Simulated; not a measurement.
# Hg: element swaps in one structure, part 3 of 3

What happens to the structure of Hg under Hg → Cd; Hg → Tl? Each swap replaces an element on all its sites; cell and atoms are relaxed again.

DFT PBE+D3(BJ), scalar-relativistic, plane waves, PAW. Earlier steps stand in the parts before.

## (9) Relaxing cell and atoms (Tl)

File input.yaml:

```yaml
crystal:
  lattice:
    - [3.5568097269, 0.0, 0.0]
    - [-1.7784048635, 3.0802875799, 0.0]
    - [0.0, 0.0, 11.2840347229]
  atoms:
    - { symbol: Tl, position: [0.0, 0.0, 0.0] }
    - { symbol: Tl, position: [0.3333333333, 0.6666666667, 0.25] }
    - { symbol: Tl, position: [0.0, 0.0, 0.5] }
    - { symbol: Tl, position: [0.6666666667, 0.3333333333, 0.75] }
basis:
  ecutwfc: 420
kpoints:
  mp_grid: { grid: [15, 15, 4] }
hamiltonian:
  xc: pbe
  dispersion: d3bj
scf:
  occupations: { method: gaussian, width: 0.1 }
output:
  forces: true
  stress: true
  eigenvalues: true
relax:
  adjacent_minimum: "off"
  f_tol: 0.01
  max_steps: 60
  cell: { stress_tol: 0.1 }
```

Launch:

```console
$ dft run input.yaml --threads 1 --pin off --max-ram 2560MiB --backend cpu --events-out ev --progress --plain --runs-dir out
```

What it wrote:

```text
Warning: RAYON_NUM_THREADS=1 ignored (pool sized by the plan → 1); use --threads N
Engine: dft, aarch64-unknown-linux-gnu
Pseudopotentials: kind: paw
Pseudopotential: Tl, paw, valence charge 13, recommended cutoff 420 eV (normal), Tl.paw
Functional definition: PBE
  parameter kappa = 0.804
  parameter beta = 0.06672455060314922
  exchange = pbe_x(kappa = kappa, mu = beta*pi^2/3)
  correlation = pbe_c(beta = beta)
Crystal: 4 atoms, lattice volume = 123.628 Å³
Basis set: ecut = 420 eV, 2395 PW (Γ), exchange–correlation on 48×48×160 points (8 copies of the dense FFT grid, shifted against one another)
Bands: 32, of which v1, the nominal top of the filled ones, is band 26 counted from 1 (25 counted from 0)
Symmetry: 24 space group operations
Space group: P63/mmc (ITA 194), of the structure as read, at distance tolerance 5.0e-5 Å
k-points: 81 of 900
Non-local potential: Tl, projectors of the file, l = 0: 2, l = 1: 2, l = 2: 2, l = 3: 1
PAW form: soft (Blöchl's): semilocal exchange-correlation on the pseudo side does not see the compensation charge
PAW one-centre angular grid: Tl, 590 points (default); XC on 64 Gauss nodes
Initial density: superposition of atomic densities (neutral atoms: chi_scale 0, normalization atom), corrected by the library's trained network
Initial wavefunctions: pseudopotential atomic-orbital guess
Functional: x = pbe(κ = 0.804, μ = 0.2195149727645171), c = pbe(β = 0.06672455060314922)
SCF iter   1: F=—  HF=-45777.809351 eV  |F-HF|=—  |Δ(HF+E_count)|=         —  Δρ=7.87e-4  dr2=1.37e-3  ethr=1.77e-3  ⟨swp⟩=6.2  Hψ=11011  notcnv=0
preconditioner: auto → Kerker (q_TF=auto, 2.362 Å⁻¹)  [metal: Δε(μ)=0.058 eV  Ē_g=12.712 eV  σ=0.100 eV  W_gap=0.32  n_scr=38 (ndim 8)  ℏωp=24.1 eV  f_vac=0.000  D(μ)=2.03/eV (n_scr^D=6)]
SCF iter   2: F=—  HF=-45777.805524 eV  |F-HF|=—  |Δ(HF+E_count)|=   3.83e-3  Δρ=5.15e-4  dr2=6.74e-4  ethr=2.63e-6  ⟨swp⟩=2.0  Hψ=4630  notcnv=0  defer=1
SCF iter   3: F=—  HF=-45777.805511 eV  |F-HF|=—  |Δ(HF+E_count)|=   1.25e-5  Δρ=1.67e-4  dr2=1.07e-4  ethr=1.30e-6  ⟨swp⟩=1.9  Hψ=2628  notcnv=0  defer=1
SCF iter   4: F=—  HF=-45777.805495 eV  |F-HF|=—  |Δ(HF+E_count)|=   1.64e-5  Δρ=6.30e-5  dr2=5.02e-6  ethr=2.05e-7  ⟨swp⟩=2.0  Hψ=2872  notcnv=0  defer=1
SCF iter   5: F=—  HF=-45777.805489 eV  |F-HF|=—  |Δ(HF+E_count)|=   5.18e-6  Δρ=1.25e-5  dr2=3.65e-7  ethr=9.66e-9  ⟨swp⟩=2.3  Hψ=3488  notcnv=0  defer=1
SCF iter   6: F=-45777.805489 eV  HF=-45777.805489 eV  |F-HF|=4.36e-9  |Δ(HF+E_count)|=   2.49e-8  Δρ=4.80e-6  dr2=3.50e-8  ethr=1.92e-10  ⟨swp⟩=6.3  Hψ=9802  notcnv=0
SCF 1 converged in 6 iterations: F = -45777.805489 eV  dr2 = 3.50e-8
relax step   1: F+E_penalty+E_count = -45777.80548946 eV  Δ(F+E_penalty+E_count) = +0.000e0 eV  max|allowed force component| = 6.794e-18 eV/Å  Δτ_max = 0.0000 Å  P = -1.429 GPa  Ω = 123.628 Å³  (6 SCF iters, dr2 threshold 1.00e-7 eV, accepted)
Crystal: 4 atoms, lattice volume = 118.955 Å³
Basis set: ecut = 420 eV, 2335 PW (Γ), exchange–correlation on 48×48×160 points (8 copies of the dense FFT grid, shifted against one another)
Initial density: handed on by an earlier stage of this run
Initial wavefunctions: those handed on with the density
iter 1 solved again at ethr=2.00e-6 eV; its pass at ethr=3.10e-3 eV (dr2=1.04e-3 eV) is discarded
SCF iter   1: F=—  HF=-45777.835816 eV  |F-HF|=—  |Δ(HF+E_count)|=         —  Δρ=7.28e-4  dr2=9.25e-4  ethr=2.00e-6  ⟨swp⟩=2.4  Hψ=14514  notcnv=0
preconditioner: auto → Kerker (q_TF=auto, 2.377 Å⁻¹)  [metal: Δε(μ)=0.031 eV  Ē_g=12.839 eV  σ=0.100 eV  W_gap=0.17  n_scr=38 (ndim 8)  ℏωp=24.6 eV  f_vac=0.000  D(μ)=1.88/eV (n_scr^D=6)]
SCF iter   2: F=—  HF=-45777.835577 eV  |F-HF|=—  |Δ(HF+E_count)|=   2.39e-4  Δρ=4.29e-4  dr2=2.91e-4  ethr=1.78e-6  ⟨swp⟩=2.0  Hψ=4635  notcnv=0
SCF iter   3: F=—  HF=-45777.835503 eV  |F-HF|=—  |Δ(HF+E_count)|=   7.39e-5  Δρ=1.14e-4  dr2=1.64e-5  ethr=5.60e-7  ⟨swp⟩=3.0  Hψ=4823  notcnv=0
SCF iter   4: F=-45777.835504 eV  HF=-45777.835504 eV  |F-HF|=2.84e-7  |Δ(HF+E_count)|=   8.49e-7  Δρ=1.82e-5  dr2=3.10e-7  ethr=7.69e-10  ⟨swp⟩=3.4  Hψ=10543  notcnv=0
SCF 2 converged in 4 iterations: F = -45777.835504 eV  dr2 = 3.10e-7
relax step   2: F+E_penalty+E_count = -45777.83550398 eV  Δ(F+E_penalty+E_count) = -3.001e-2 eV  max|allowed force component| = 1.561e-17 eV/Å  Δτ_max = 0.0000 Å  P = -0.379 GPa  Ω = 118.955 Å³  energy of the carried Pulay correction = +1.298e-3 eV  (4 SCF iters, dr2 threshold 4.00e-7 eV, accepted)
Crystal: 4 atoms, lattice volume = 117.028 Å³
Basis set: ecut = 420 eV, 2287 PW (Γ), exchange–correlation on 48×48×160 points (8 copies of the dense FFT grid, shifted against one another)
iter 1 solved again at ethr=7.38e-7 eV; its pass at ethr=3.10e-3 eV (dr2=3.84e-4 eV) is discarded
SCF iter   1: F=—  HF=-45777.840710 eV  |F-HF|=—  |Δ(HF+E_count)|=         —  Δρ=3.70e-4  dr2=2.34e-4  ethr=7.38e-7  ⟨swp⟩=2.5  Hψ=14230  notcnv=0
preconditioner: auto → Kerker (q_TF=auto, 2.383 Å⁻¹)  [metal: Δε(μ)=0.042 eV  Ē_g=12.921 eV  σ=0.100 eV  W_gap=0.23  n_scr=38 (ndim 8)  ℏωp=24.8 eV  f_vac=0.000  D(μ)=1.72/eV (n_scr^D=4)]
SCF iter   2: F=—  HF=-45777.840665 eV  |F-HF|=—  |Δ(HF+E_count)|=   4.48e-5  Δρ=2.34e-4  dr2=8.94e-5  ethr=4.51e-7  ⟨swp⟩=2.0  Hψ=4357  notcnv=0
SCF iter   3: F=—  HF=-45777.840652 eV  |F-HF|=—  |Δ(HF+E_count)|=   1.40e-5  Δρ=5.86e-5  dr2=5.30e-6  ethr=1.72e-7  ⟨swp⟩=2.5  Hψ=4708  notcnv=0
SCF iter   4: F=-45777.840652 eV  HF=-45777.840652 eV  |F-HF|=3.84e-8  |Δ(HF+E_count)|=   3.48e-7  Δρ=1.05e-5  dr2=1.38e-7  ethr=7.69e-10  ⟨swp⟩=2.7  Hψ=10083  notcnv=0
SCF 3 converged in 4 iterations: F = -45777.840652 eV  dr2 = 1.38e-7
relax step   3: F+E_penalty+E_count = -45777.84065190 eV  Δ(F+E_penalty+E_count) = -5.148e-3 eV  max|allowed force component| = 4.626e-18 eV/Å  Δτ_max = 0.0000 Å  P = +0.129 GPa  Ω = 117.028 Å³  energy of the carried Pulay correction = +1.861e-3 eV  (4 SCF iters, dr2 threshold 4.00e-7 eV, accepted)
Crystal: 4 atoms, lattice volume = 116.933 Å³
Basis set: ecut = 420 eV, 2299 PW (Γ), exchange–correlation on 48×48×160 points (8 copies of the dense FFT grid, shifted against one another)
iter 1 solved again at ethr=1.02e-7 eV; its pass at ethr=3.10e-3 eV (dr2=5.28e-5 eV) is discarded
SCF iter   1: F=—  HF=-45777.842058 eV  |F-HF|=—  |Δ(HF+E_count)|=         —  Δρ=1.55e-4  dr2=4.04e-5  ethr=1.02e-7  ⟨swp⟩=2.6  Hψ=14698  notcnv=0
preconditioner: auto → Kerker (q_TF=auto, 2.384 Å⁻¹)  [metal: Δε(μ)=0.013 eV  Ē_g=12.945 eV  σ=0.100 eV  W_gap=0.07  n_scr=38 (ndim 8)  ℏωp=24.8 eV  f_vac=0.000  D(μ)=1.62/eV (n_scr^D=4)]
SCF iter   2: F=—  HF=-45777.842057 eV  |F-HF|=—  |Δ(HF+E_count)|=   1.16e-6  Δρ=1.11e-4  dr2=2.17e-5  ethr=7.77e-8  ⟨swp⟩=1.0  Hψ=2592  notcnv=0
SCF iter   3: F=—  HF=-45777.842057 eV  |F-HF|=—  |Δ(HF+E_count)|=   5.37e-7  Δρ=2.66e-5  dr2=1.45e-6  ethr=4.17e-8  ⟨swp⟩=1.0  Hψ=2601  notcnv=0
SCF iter   4: F=-45777.842057 eV  HF=-45777.842057 eV  |F-HF|=6.69e-9  |Δ(HF+E_count)|=   3.69e-8  Δρ=3.04e-6  dr2=5.54e-9  ethr=7.69e-10  ⟨swp⟩=5.1  Hψ=11226  notcnv=0
SCF 4 converged in 4 iterations: F = -45777.842057 eV  dr2 = 5.54e-9
relax step   4: F+E_penalty+E_count = -45777.84205662 eV  Δ(F+E_penalty+E_count) = -1.405e-3 eV  max|allowed force component| = 1.619e-17 eV/Å  Δτ_max = 0.0000 Å  P = +0.149 GPa  Ω = 116.933 Å³  energy of the carried Pulay correction = +1.892e-3 eV  (4 SCF iters, dr2 threshold 4.00e-7 eV, accepted)
Crystal: 4 atoms, lattice volume = 117.456 Å³
iter 1 solved again at ethr=1.11e-7 eV; its pass at ethr=3.10e-3 eV (dr2=5.77e-5 eV) is discarded
SCF iter   1: F=—  HF=-45777.842395 eV  |F-HF|=—  |Δ(HF+E_count)|=         —  Δρ=1.46e-4  dr2=3.76e-5  ethr=1.11e-7  ⟨swp⟩=2.7  Hψ=14189  notcnv=0
preconditioner: auto → Kerker (q_TF=auto, 2.382 Å⁻¹)  [metal: Δε(μ)=0.017 eV  Ē_g=12.941 eV  σ=0.100 eV  W_gap=0.09  n_scr=38 (ndim 8)  ℏωp=24.7 eV  f_vac=0.000  D(μ)=1.58/eV (n_scr^D=4)]
SCF iter   2: F=—  HF=-45777.842389 eV  |F-HF|=—  |Δ(HF+E_count)|=   6.13e-6  Δρ=9.83e-5  dr2=1.74e-5  ethr=7.22e-8  ⟨swp⟩=1.0  Hψ=2592  notcnv=0
SCF iter   3: F=—  HF=-45777.842387 eV  |F-HF|=—  |Δ(HF+E_count)|=   2.05e-6  Δρ=1.91e-5  dr2=6.64e-7  ethr=3.34e-8  ⟨swp⟩=2.1  Hψ=4707  notcnv=0
SCF iter   4: F=-45777.842387 eV  HF=-45777.842387 eV  |F-HF|=4.36e-9  |Δ(HF+E_count)|=   2.84e-8  Δρ=4.21e-6  dr2=1.91e-8  ethr=3.46e-10  ⟨swp⟩=4.6  Hψ=10164  notcnv=0
SCF 5 converged in 4 iterations: F = -45777.842387 eV  dr2 = 1.91e-8
relax step   5: F+E_penalty+E_count = -45777.84238728 eV  Δ(F+E_penalty+E_count) = -3.307e-4 eV  max|allowed force component| = 5.349e-18 eV/Å  Δτ_max = 0.0000 Å  P = -0.003 GPa  Ω = 117.456 Å³  energy of the carried Pulay correction = +1.741e-3 eV  (4 SCF iters, dr2 threshold 1.80e-7 eV, accepted)
Initial wavefunctions: pseudopotential atomic-orbital guess (no wavefunctions were taken with the density)
iter 1 solved again at ethr=3.95e-9 eV; its pass at ethr=3.10e-3 eV (dr2=2.06e-6 eV) is discarded
SCF iter   1: F=—  HF=-45777.840744 eV  |F-HF|=—  |Δ(HF+E_count)|=         —  Δρ=9.61e-5  dr2=1.85e-6  ethr=3.95e-9  ⟨swp⟩=3.3  Hψ=18899  notcnv=0
preconditioner: auto → Kerker (q_TF=auto, 2.382 Å⁻¹)  [metal: Δε(μ)=0.017 eV  Ē_g=12.940 eV  σ=0.100 eV  W_gap=0.10  n_scr=38 (ndim 8)  ℏωp=24.7 eV  f_vac=0.000  D(μ)=1.58/eV (n_scr^D=4)]
SCF iter   2: F=—  HF=-45777.840743 eV  |F-HF|=—  |Δ(HF+E_count)|=   2.40e-7  Δρ=5.01e-5  dr2=4.39e-7  ethr=3.55e-9  ⟨swp⟩=2.0  Hψ=4691  notcnv=0
SCF iter   3: F=—  HF=-45777.840744 eV  |F-HF|=—  |Δ(HF+E_count)|=   8.66e-7  Δρ=6.66e-6  dr2=1.57e-8  ethr=8.45e-10  ⟨swp⟩=2.0  Hψ=4683  notcnv=0
SCF iter   4: F=—  HF=-45777.840744 eV  |F-HF|=—  |Δ(HF+E_count)|=   1.43e-8  Δρ=4.36e-7  dr2=3.15e-10  ethr=3.02e-11  ⟨swp⟩=2.5  Hψ=4680  notcnv=0
SCF iter   5: F=-45777.840744 eV  HF=-45777.840744 eV  |F-HF|=1.46e-11  |Δ(HF+E_count)|=    0.00e0  Δρ=1.63e-7  dr2=3.62e-11  ethr=1.00e-12  ⟨swp⟩=4.3  Hψ=9144  notcnv=0
SCF 6 converged in 5 iterations: F = -45777.840744 eV  dr2 = 3.62e-11
relax step   6: F+E_penalty+E_count = -45777.84074416 eV  Δ(F+E_penalty+E_count) = +1.643e-3 eV  max|allowed force component| = 5.927e-18 eV/Å  Δτ_max = 0.0000 Å  P = -0.008 GPa  Ω = 117.456 Å³  stress off target by 3.16e-2 GPa  SCF on the basis re-selected at this cell (its energy is not comparable with the rows above)  (5 SCF iters)
basis re-selected at this cell: Δ(F+E_penalty+E_count) = +1.643e-3 eV, ΔP = -0.006 GPa vs the last step (what re-selecting the basis moved, of the pressure what is left beyond the Pulay correction that the steps carried, after the strain that the cell walked since its last selection, with what the two solves' SCF thresholds leave and, on support functions, any second-order correction that the steps lacked; it is no measure of the basis error at this ecutwfc). This SCF's stress stands 3.16e-2 GPa from its target on what of the cell is left free (relax.cell.stress_tol is 1.00e-1 GPa) and its largest allowed force component is 5.93e-18 eV/Å (relax.f_tol is 1.00e-2 eV/Å): within both
SCF converged after 5 iterations
Free energy (F): -45777.840744 eV
Harris-Foulkes:  -45777.840744 eV  (|F-HF|=1.46e-11)
Internal energy: -45777.832833 eV  (E = F + TS)
E sigma→0 (E₀):  -45777.836788 eV
Entropy (-TS):   -0.007912 eV (-1.978 meV/atom)
Fermi energy:    10.026051 eV
--- Per-component energies (eV) ---
  E_band       = 14.029794
  E_kinetic    = 1334.720014
  E_local      = -3557.810807  (includes V_loc(G=0)·N_el)
  E_nonlocal   = 1268.525077
  E_hartree    = 1314.140671
  E_xc         = -923.030621
  E_vxc        = -568.735995  (∫ρ·V_xc dr)
  E_paw        = -40656.604665  (= ΣΔE_a)
  E_vpaw       = -1090.949950  (= ΣTr[D̂ρ^β])
  E_aug_tail   = 0.000135  (compensation charges beyond the density's cutoff)
  E_ewald      = -4556.438227
  E_disp       = -1.334410  (pairwise vdW)
  E_smearing   = -0.007912  (= −TS)
  E_closure    = -0.000000  (closes the sum)
  Σ components = -45777.840744   (vs F -45777.840744, Δ=0.00e0)
--- Forces (eV/Å), atoms counted from 1 ---
  atom   1  Tl    -0.00000000     0.00000000    -0.00000000
  atom   2  Tl     0.00000000    -0.00000000    -0.00000000
  atom   3  Tl     0.00000000     0.00000000     0.00000000
  atom   4  Tl    -0.00000000     0.00000000     0.00000000
  max |Σ_I F_I| component: 5.20e-18 eV/Å
--- Stress (GPa, compression-positive) ---
        0.003216      -0.000000       0.000000
       -0.000000       0.003216       0.000000
        0.000000       0.000000      -0.031613
  P = ⅓ Tr σ = -0.0084 GPa (-0.084 kbar)
--- Band table (eV; the first three rows and the last of 81) ---
  k-point 0: bands = ["-1.7292", "-1.6293", "-1.6136", "-1.5510", "-1.5442", "-1.5442", "-1.5291", "-1.5291", "-1.4853", "-1.4853", "-1.4746", "-1.4746", "-1.3302", "-1.3302", "-1.2193", "-1.2193", "-1.1869", "-1.1869", "-1.0667", "-1.0667", "0.1787", "1.5143", "1.5297", "4.6589", "7.2170", "12.9144", "12.9247", "18.1708", "18.1708", "19.0788", "19.0788", "19.1012"]
  k-point 1: bands = ["-1.7205", "-1.6611", "-1.5865", "-1.5535", "-1.5371", "-1.5371", "-1.5240", "-1.5240", "-1.4934", "-1.4934", "-1.4841", "-1.4841", "-1.3171", "-1.3171", "-1.2499", "-1.2499", "-1.1525", "-1.1525", "-1.0780", "-1.0780", "0.2599", "0.9277", "2.2809", "4.1177", "7.9203", "11.0462", "14.9194", "18.2369", "18.2369", "18.7244", "18.7244", "18.9483"]
  k-point 2: bands = ["-1.6961", "-1.6961", "-1.5640", "-1.5640", "-1.5213", "-1.5213", "-1.5213", "-1.5213", "-1.5006", "-1.5006", "-1.5006", "-1.5006", "-1.2869", "-1.2869", "-1.2869", "-1.2869", "-1.1093", "-1.1093", "-1.1093", "-1.1093", "0.5073", "0.5073", "3.1772", "3.1772", "9.3458", "9.3458", "16.9865", "16.9865", "18.4284", "18.4284", "18.4284", "18.4284"]
  k-point 80: bands = ["-1.7009", "-1.7009", "-1.5914", "-1.5914", "-1.4606", "-1.4606", "-1.4522", "-1.4522", "-1.3708", "-1.3708", "-1.3568", "-1.3568", "-1.2740", "-1.2740", "-1.2390", "-1.2390", "-1.0979", "-1.0979", "-1.0621", "-1.0621", "5.7405", "5.7405", "5.7666", "5.7666", "9.0109", "9.0109", "10.1401", "10.1401", "10.8954", "10.8954", "11.0874", "11.0874"]
--- Relaxed structure (5 steps of the walk, 5 accepted, 1 SCFs on fresh bases) ---
  F+E_penalty+E_count = -45777.84074416 eV   max|allowed force component| = 5.927e-18 eV/Å   (the final SCF, on the basis selected at the relaxed cell)
  cell:  # Å, volume = 117.4562 Å³
    - [3.4551645205753045, 2.8042600674587926e-11, 2.200133315808059e-33]
    - [-1.7275822603119377, 2.9922602490588734, 1.3048566789218924e-34]
    - [4.653305000225138e-33, 4.653305000225138e-33, 11.360769138013124]
  atoms:
    - { symbol: Tl, position: [8.675909660058501e-35, 1.530544109003298e-35, 3.4579956639895354e-35] }
    - { symbol: Tl, position: [0.3333333333333333, 0.6666666666666667, 0.25] }
    - { symbol: Tl, position: [1.5939508329965914e-35, -1.4654145725427453e-35, 0.5] }
    - { symbol: Tl, position: [0.6666666666666667, 0.33333333333333326, 0.75] }
```

Wall time 83 s (1 thread of Arm Neoverse V1, shared host); peak memory 0.51 GiB.

The steps of the relaxation:

```
step  energy from step 1 (eV/cell)  largest force component (eV/Å)  pressure (GPa)  volume (Å³)
   1                        0.0000                          0.0000           -1.43       123.63
   2                       -0.0300                          0.0000           -0.38       118.95
   3                       -0.0352                          0.0000            0.13       117.03
   4                       -0.0366                          0.0000            0.15       116.93
   5                       -0.0369                          0.0000            0.00       117.46
   6                       -0.0353                          0.0000           -0.01       117.46
```

Step 1 is the start. Step 6 repeats the geometry before it on a plane-wave basis chosen anew for that cell, so its energy need not be comparable with the rows above.

|  | before | after | change |
| --- | --- | --- | --- |
| a (Å) | 3.557 | 3.455 | -2.9 % |
| b (Å) | 3.557 | 3.455 | -2.9 % |
| c (Å) | 11.284 | 11.361 | +0.7 % |
| volume (Å³/atom) | 30.91 | 29.36 | -5.0 % |
| shortest distance (Å) | 3.489 | 3.455 | -1.0 % |
| space group (0.01 Å) | P6_3/mmc | P6_3/mmc | same |

The run keeps the 24 symmetry operations of the start, so it could not have lowered the symmetry.

## (10) The crystals compared

```tsv
swap	formula	volume (Å³/atom)	a (Å)	b (Å)	c (Å)	gap (eV)	space group
none	Hg	25.54	3.337	3.337	10.588	metal	P6_3/mmc (194)
Hg → Au	Au	17.27	2.893	2.893	9.534	metal	P6_3/mmc (194)
Hg → Zn	Zn	14.16	2.682	2.682	9.091	metal	P6_3/mmc (194)
Hg → Cd	Cd	21.29	3.136	3.136	9.997	metal	P6_3/mmc (194)
Hg → Tl	Tl	29.36	3.455	3.455	11.361	metal	P6_3/mmc (194)
```

Lengths are those of the computed cell. Rows of earlier swaps come from the sessions before.

## (11) Outcome

What follows sums up all 3 parts.

```
                                   quantity                                              value
                               Hg → Cd (Cd)                    21.29 Å³/atom, gap none (metal)
                               Hg → Tl (Tl)                    29.36 Å³/atom, gap none (metal)
step 5, run with xc revpbe (against step 4)  converged; the pressure goes from 0.0 to -1.1 GPa
```

In words: Per atom and against the relaxed parent, Tl is the largest of the new crystals (+15.0 %) and Zn the smallest (-44.6 %). All of them are metals at this level. Spin-orbit coupling is left out for Hg, Tl.
